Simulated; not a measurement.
# Rh in [Kr] 4d8 5s1: an all-electron calculation

Aim: the levels, the sizes of the orbitals and the parts of the energy of neutral rhodium.

The numbers are computed with a radial shooting solver on a logarithmic mesh, Libxc functionals (Dirac Kohn-Sham, OLYP, spin-unpolarised, spherical densities, point nucleus; open shells fill j = l - 1/2 first), except any that are marked as measured or tabulated.

**1. The system**

| Item | Value |
| --- | --- |
| element | rhodium (Z = 45) |
| charge | 0 |
| electrons | 45 |
| configuration | [Kr] 4d8 5s1 |

**2. The run**

Settings of this run:

```text
Z 45
configuration [Kr] 4d8 5s1 5p0 6s0 4f0 5d0
relativity Dirac
functional optx,lyp
spin unpolarised
j_filling energy
nucleus point
c 137.035999084
```

On the command line:

```
$ python run_ks.py task.json out
```

This one command runs every case of the session in turn.

**Question.** What will this run give?

The runs gave:

| quantity | value |
| --- | --- |
| total energy | -4786.96482 hartree |
| exchange-correlation share of it | 2.94 % |
| −T/E | 1.0426 |
| highest occupied level | 5s1/2, -3.920 eV |
| most extended occupied level | 5s1/2, <r> = 3.40 bohr |
| radius at density 0.001 e/bohr³ | 4.40 bohr |
| maxima of the radial density | 4 |
| ionisation energy, NIST | 7.459 (exp.) eV |

**Reading.** 5 principal shells are occupied and 4 maxima appear in the radial density; where shells overlap, one shows as a shoulder or not at all. Relativity lifts −T/E to 1.043. The top level binds by 3.920 eV, 53 % of the NIST ionisation energy of 7.459 eV; the potential of a semilocal functional falls off too fast, so its top eigenvalue is too shallow. Spin polarisation and multiplet splitting are left out.

**Sources of the measured values.**

NIST reports: ionisation energy of Rh 7.4589 eV.

Timing: the run behind this took 0.15 s of wall time on one thread (processor not recorded).
